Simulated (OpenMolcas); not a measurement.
# Pd⁵⁺ among point charges: CASSCF and CASPT2 levels and susceptibility

How does a field of 6 point charges split the states of Pd⁵⁺, and what χT follows?

Program: OpenMolcas 26.06. Level of theory: state-averaged CASSCF and CASPT2, spin-orbit coupling by RASSI with atomic mean-field integrals. These are calculated values, not measurements, unless marked.

### 1 The atom as given

```
Species                           : Pd⁵⁺ (palladium, Z = 46, 41 electrons)
Basis                             : ANO-RCC-VDZP [6s5p3d1f], 43 functions
Scalar Hamiltonian                : DKH2, point nucleus
Inactive shells                   : 1s 2s 2p 3s 3p 3d 4s 4p
Active space                      : 5 electrons in 5 orbitals (4d)
Some configurations of this space : 4d⁵
Orbitals                          : optimised for each spin and parity, averaged over all roots
```

The outer shells:

4d5
```
4d [↑ ][↑ ][↑ ][↑ ][↑ ]
```

The ion sits among 6 point charges of -1 e arranged as a trigonal antiprism (D3d), 2.06 Å from the ion, with a polar angle of 49.8° against the regular 54.74°.

Each step is its own input file, run in one work folder so that later steps find the files of earlier ones. Labels, J, g values, rates, χT and fits are worked out afterwards by a script from the matrices that RASSI stores. The input lists half of the charges; inversion (Group=XYZ) makes the rest.

### 2 One- and two-electron integrals

a.inp

```
&GATEWAY
Coord
1

Pd 0.0 0.0 0.0
Basis=ANO-RCC-VDZP
Group=XYZ
NoMove
AngMom=0.0 0.0 0.0
AMFI
XField
3 Angstrom 0
0.000000 1.573638 1.329385 -1.000000
1.362811 -0.786819 1.329385 -1.000000
1.362811 0.786819 -1.329385 -1.000000
&SEWARD
```

Command:

```
> OMP_NUM_THREADS=1 MOLCAS_MEM=1689 MOLCAS_PROJECT=a pymolcas a.inp > a.log
```

The log of the run:

```text
Basis set label: PD.ANO-RCC...6S5P3D1F.

      Electronic valence basis set:
      ------------------
      Associated Effective Charge  46.000000 au
      Associated Actual Charge     46.000000 au
      Nuclear Model: Point charge

      Shell  nPrim  nBasis  Cartesian Spherical Contaminant
         s      21       6        X
         p      18       5        X
         d      13       3                 X
         f       6       1                 X
                  Relativistic Douglas-Kroll-Hess integrals:
                    - DKH order of Hamiltonian: 2
                    - DKH order of Properties : 0
                  Atomic mean-field integrals
```

### 3 CASSCF: sextets of even parity, 1 root

a.inp

```
&RASSCF
FileOrb=start.orb
Symmetry=1
Spin=6
nActEl=5 0 0
Inactive=9 9
Ras2=5 0
CIRoot=1 1 1
SDav=1
CIMx=300
Iter=120 100
PrWF=0.3
OrbListing=Nothing
MaxOrb=0
>>> COPY $Project.JobIph JOB001
```

start.orb holds the contracted functions of the basis, ordered by shell, or the orbitals of the step before.

The log of the run:

```text
Wave function specifications:
      -----------------------------

      Number of closed shell electrons          36
      Number of electrons in active shells       5
      Max number of holes in RAS1 space          0
      Max nr of electrons in RAS3 space          0
      Number of inactive orbitals               18
      Number of active orbitals                  5
      Number of secondary orbitals              20
      Spin quantum number                      2.5
      State symmetry                             1
Orbital specifications:
      -----------------------

      Symmetry species                           1   2
                                                ag  au
      Frozen orbitals                            0   0
      Inactive orbitals                          9   9
      Active orbitals                            5   0
      RAS1 orbitals                              0   0
      RAS2 orbitals                              5   0
      RAS3 orbitals                              0   0
      Secondary orbitals                         7  13
      Deleted orbitals                           0   0
      Number of basis functions                 21  22
      Number of CSFs                             1
      Number of root(s) required                 1
      Iter CI   SX   CI       RASSCF       Energy    max ROT     max BLB   max BLB  Level Ln srch  Step   QN
          iter iter root      energy       change     param      element    value   shift minimum  type update
 Nr of preliminary CI iterations:   1
      Total energies have been shifted. Add                -5000.00 au
        1   1    7    1   -42.51973125    0.00E+00   2.45E-01*   9  12 2  7.55E-01*  0.00   0.00    SX    NO
        2   1    7    1   -43.59919287   -1.08E+00*  4.35E-02    8  14 2  1.82E-01*  0.00   0.00    SX    NO
        3   1    6    1   -43.62926485   -3.01E-02* -2.08E-03    8  14 2  2.50E-02*  0.00   0.00    SX    NO
        4   1    5    1   -43.62951069   -2.46E-04*  1.07E-03   12  19 1  1.81E-03*  0.00   0.00    SX    NO
        5   1    5    1   -43.62951910   -8.41E-06*  1.88E-04    8  14 2  8.73E-04*  0.00   0.79    QN   YES
        6   1    4    1   -43.62951983   -7.28E-07* -3.33E-06    8  11 2 -2.76E-05   0.00   1.01    QN   YES
        7   1    3    1   -43.62951983   -4.60E-10   2.26E-07    8  11 2 -1.61E-06   0.00   1.05    QN   YES
      Convergence after  7 iterations
        8   1    3    1   -43.62951983    9.09E-12   2.26E-07    9  15 2 -8.32E-08   0.00   1.05    QN   YES
      Natural orbitals and occupation numbers for root  1
      sym 1:   1.000000   1.000000   1.000000   1.000000   1.000000
::    RASSCF root number  1 Total energy:  -5043.62951983
```

### 4 CASSCF: quartets of even parity, 24 roots

a.inp

```
&RASSCF
FileOrb=start.orb
Symmetry=1
Spin=4
nActEl=5 0 0
Inactive=9 9
Ras2=5 0
CIRoot=24 24 1
SDav=24
CIMx=300
Iter=120 100
PrWF=0.3
OrbListing=Nothing
MaxOrb=0
>>> COPY $Project.JobIph JOB002
```

The log of the run, shortened:

```text
[...]
      Number of active orbitals                  5
[...]
      Spin quantum number                      1.5
[...]
      Active orbitals                            5   0
[...]
      Number of CSFs                            24
      Number of root(s) required                24
[...]
      Convergence after  7 iterations
[...]
      Natural orbitals and occupation numbers for root  1
      sym 1:   0.733659   0.733659   1.000000   1.266341   1.266342
      Natural orbitals and occupation numbers for root  2
      sym 1:   0.622348   0.834265   1.010277   1.167077   1.366032
      Natural orbitals and occupation numbers for root  3
      sym 1:   0.843856   0.611907   1.363462   1.156144   1.024631
::    RASSCF root number  1 Total energy:  -5043.48245945
::    RASSCF root number  2 Total energy:  -5043.48159619
::    RASSCF root number  3 Total energy:  -5043.48159619
[...]
::    RASSCF root number 21 Total energy:  -5043.37769161
::    RASSCF root number 22 Total energy:  -5043.37712739
::    RASSCF root number 23 Total energy:  -5043.37712738
::    RASSCF root number 24 Total energy:  -5043.37687615
```

### 5 Reference wave functions, doublets of even parity, 75 roots

a.inp

```
&RASSCF
FileOrb=start.orb
Symmetry=1
Spin=2
nActEl=5 0 0
Inactive=9 9
Ras2=5 0
CIRoot=75 75 1
SDav=75
CIMx=300
Iter=120 100
PrWF=0.3
OrbListing=Nothing
MaxOrb=0
>>> COPY $Project.JobIph JOB003
```

The log of the run, shortened:

```text
[...]
      Number of active orbitals                  5
[...]
      Spin quantum number                      0.5
[...]
      Active orbitals                            5   0
[...]
      Number of CSFs                            75
      Number of root(s) required                75
[...]
      Convergence after  6 iterations
[...]
      Natural orbitals and occupation numbers for root  1
      sym 1:   0.612868   0.630932   1.391735   1.014660   1.349805
      Natural orbitals and occupation numbers for root  2
      sym 1:   0.636796   0.607435   1.391349   1.014075   1.350344
      Natural orbitals and occupation numbers for root  3
      sym 1:   0.655253   0.655253   1.015592   1.336950   1.336951
::    RASSCF root number  1 Total energy:  -5043.41704176
::    RASSCF root number  2 Total energy:  -5043.41704176
::    RASSCF root number  3 Total energy:  -5043.41689054
[...]
::    RASSCF root number 27 Total energy:  -5043.36825674
::    RASSCF root number 28 Total energy:  -5043.36810192
::    RASSCF root number 29 Total energy:  -5043.36588051
::    RASSCF root number 30 Total energy:  -5043.36571436
```

### 6 RASSI: spin-orbit coupling between the states

a.inp

```
&RASSI
NrOfJobIphs=3 1 24 75
1
1 2 3 4 5 6 7 8 9 10 11 12 13 14 15 16 17 18 19 20 21 22 23 24
1 2 3 4 5 6 7 8 9 10 11 12 13 14 15 16 17 18 19 20 21 22 23 24 25 26 27
28 29 30 31 32 33 34 35 36 37 38 39 40 41 42 43 44 45 46 47 48 49 50 51
52 53 54 55 56 57 58 59 60 61 62 63 64 65 66 67 68 69 70 71 72 73 74 75
IphNames
JOB001
JOB002
JOB003
EJob
SpinOrbit
DIPRint=1.0
SOCoupling=1000.0
Subsets=2
Property=9
'ANGMOM' 1 'ANGMOM' 2 'ANGMOM' 3 'MLTPL  1' 1 'MLTPL  1' 2 'MLTPL  1' 3
'AMFI' 1 'AMFI' 2 'AMFI' 3
SOProperty=3
'ANGMOM' 1 'ANGMOM' 2 'ANGMOM' 3
```

Command:

```
> OMP_NUM_THREADS=1 MOLCAS_MEM=1689 MOLCAS_PROJECT=a pymolcas a.inp > a.log
```

The log of the run, shortened:

```text
SPIN-FREE ENERGIES:
  (Shifted by EMIN (a.u.) =      -5043.6295198318)
 SF State       Relative EMIN(au)   Rel lowest level(eV)    D:o, cm**(-1)      L_eff
     1             0.0000000000        0.0000000000              0.0000         0.0
     2             0.1470603805        4.0017168161          32276.0228         3.9
     3             0.1479236403        4.0252073108          32465.4864         3.8
     4             0.1479236403        4.0252073108          32465.4864         3.8
     5             0.1489032765        4.0518645715          32680.4917         4.0
     6             0.1502866840        4.0895090063          32984.1146         4.0
     7             0.1502866857        4.0895090519          32984.1149         4.0
     8             0.1503699960        4.0917760413          33002.3994         4.0
     9             0.1503699960        4.0917760413          33002.3994         4.0
    10             0.1508237804        4.1041241423          33101.9936         4.0
[...]
Eigenvalues of complex Hamiltonian:
   -----------------------------------
  (Shifted by EMIN (a.u.) =      -5043.6295198318)
 SO State       Relative EMIN(au)   Rel lowest level(eV)    D:o, cm**(-1)     J-value
     1            -0.0025040882        0.0000000000              0.0000         1.2
     2            -0.0025040882        0.0000000000              0.0000         1.2
     3            -0.0024870001        0.0004649918              3.7504         2.1
     4            -0.0024870001        0.0004649918              3.7504         2.1
     5            -0.0024792684        0.0006753827              5.4473         2.5
     6            -0.0024792684        0.0006753827              5.4473         2.5
     7             0.1409921247        3.9047308746          31493.7784         2.0
     8             0.1409921247        3.9047308746          31493.7784         2.0
     9             0.1433799288        3.9697063352          32017.8409         2.4
    10             0.1433799288        3.9697063352          32017.8409         2.4
    11             0.1437501983        3.9797818795          32099.1056         2.6
[...]
```

Time for these steps: 22 s (1 thread, shared host).

Spin-free states, with their symmetry labels:

| state | degeneracy | E (cm-1) | free-ion L (%) |
| --- | --- | --- | --- |
| 6A1 | 1 | 0 | S (100) |
| 4A2 | 1 | 32276 | G (92) |
| 4E | 2 | 32465 | G (91) |
| 4A1 | 1 | 32680 | G (98) |
| 4E | 2 | 32984 | G (100) |
| 4E | 2 | 33002 | G (100) |
| 4A1 | 1 | 33102 | G (100) |
| 4E | 2 | 38465 | P (63) |
| 4A2 | 1 | 39068 | P (93) |
| 4A1 | 1 | 40438 | D (99) |
| 4E | 2 | 40481 | D (96) |
| 4E | 2 | 41155 | D (71) |
| 2E | 2 | 46634 | I (92) |
| 2A1 | 1 | 46667 | I (93) |
| 2A2 | 1 | 46877 | I (95) |
| 2E | 2 | 47011 | I (96) |
| 2A2 | 1 | 47105 | I (96) |
| 2A1 | 1 | 47118 | I (96) |
| 2E | 2 | 47213 | I (98) |
| 2E | 2 | 47308 | I (99) |
| 2A1 | 1 | 47400 | I (100) |
| 2E | 2 | 52421 | D (65) |
| 2A1 | 1 | 52520 | D (61) |
| 2E | 2 | 53582 | D (92) |

With spin-orbit coupling:

```tsv
E (cm-1)	Degeneracy	Label	2S+1	g
0.0	2	E1/2	6	0.00 0.00 9.98
3.8	2	E3/2	6	0.00 0.00 5.99
5.4	2	E1/2	6	1.99 5.99 5.99
31494	2	E1/2	4	0.88 0.88 3.95
32018	2	E3/2	4	0.00 0.00 3.55
32099	2	E1/2	4	1.10 1.10 3.16
32202	2	E1/2	4	0.49 0.49 1.54
32247	2	E3/2	4	0.00 0.00 6.05
32352	2	E1/2	4	0.90 1.65 1.65
32632	2	E3/2	4	0.00 0.00 3.78
32632	2	E1/2	4	1.65 1.65 2.00
32812	2	E1/2	4	2.53 2.53 4.69
32946	2	E1/2	4	0.93 1.47 1.47
32951	2	E3/2	4	0.00 0.00 3.51
32977	2	E1/2	4	1.96 1.96 3.03
33017	2	E1/2	4	0.93 5.52 5.52
33094	2	E1/2	4	1.29 1.29 9.30
33105	2	E3/2	4	0.00 0.00 5.48
33204	2	E1/2	4	3.41 4.51 4.51
33249	2	E1/2	4	1.43 1.43 2.67
33289	2	E3/2	4	0.00 0.00 5.24
35829	2	E1/2	4	0.06 0.06 7.20
36353	2	E3/2	4	0.00 0.00 3.48
36810	2	E3/2	4	0.00 0.00 5.47
```

The table of states holds 24 of 66 computed; the rest, higher up, is left out. Principal g values are given for doublets only; a zero marks a field direction without first-order Zeeman splitting.

Powder χT (cm³ K/mol): 3.91 at 2 K, 4.25 at 5 K, 4.33 at 10 K, 4.35 at 20 K, 4.36 at 50 K, 4.36 at 100 K, 4.36 at 150 K, 4.36 at 200 K, 4.36 at 250 K, 4.36 at 300 K.

Orbitals of the lowest block (energies include the constant potential of the surroundings):

| shell | space | energy (hartree) | mean occupation | ⟨r²⟩ (bohr²) |
| --- | --- | --- | --- | --- |
| 1s | inactive | -900.4151 | 2.000 | 0.00133 |
| 2s | inactive | -135.7576 | 2.000 | 0.0224 |
| 2p | inactive | -121.6903 | 6.000 | 0.0177 |
| 3s | inactive | -26.9288 | 2.000 | 0.163 |
| 3p | inactive | -22.1729 | 6.000 | 0.165 |
| 3d | inactive | -14.5935 | 10.000 | 0.151 |
| 4s | inactive | -5.0994 | 2.000 | 1.02 |
| 4p | inactive | -3.5938 | 6.000 | 1.15 |
| 4d | RAS2 |  | 5.000 | 1.68 |

(Part 1 of 2 ends here.)

Of two timed runs behind this, the shorter took 5.4 s of wall time and the longer 22 s, on one thread (processor not recorded).
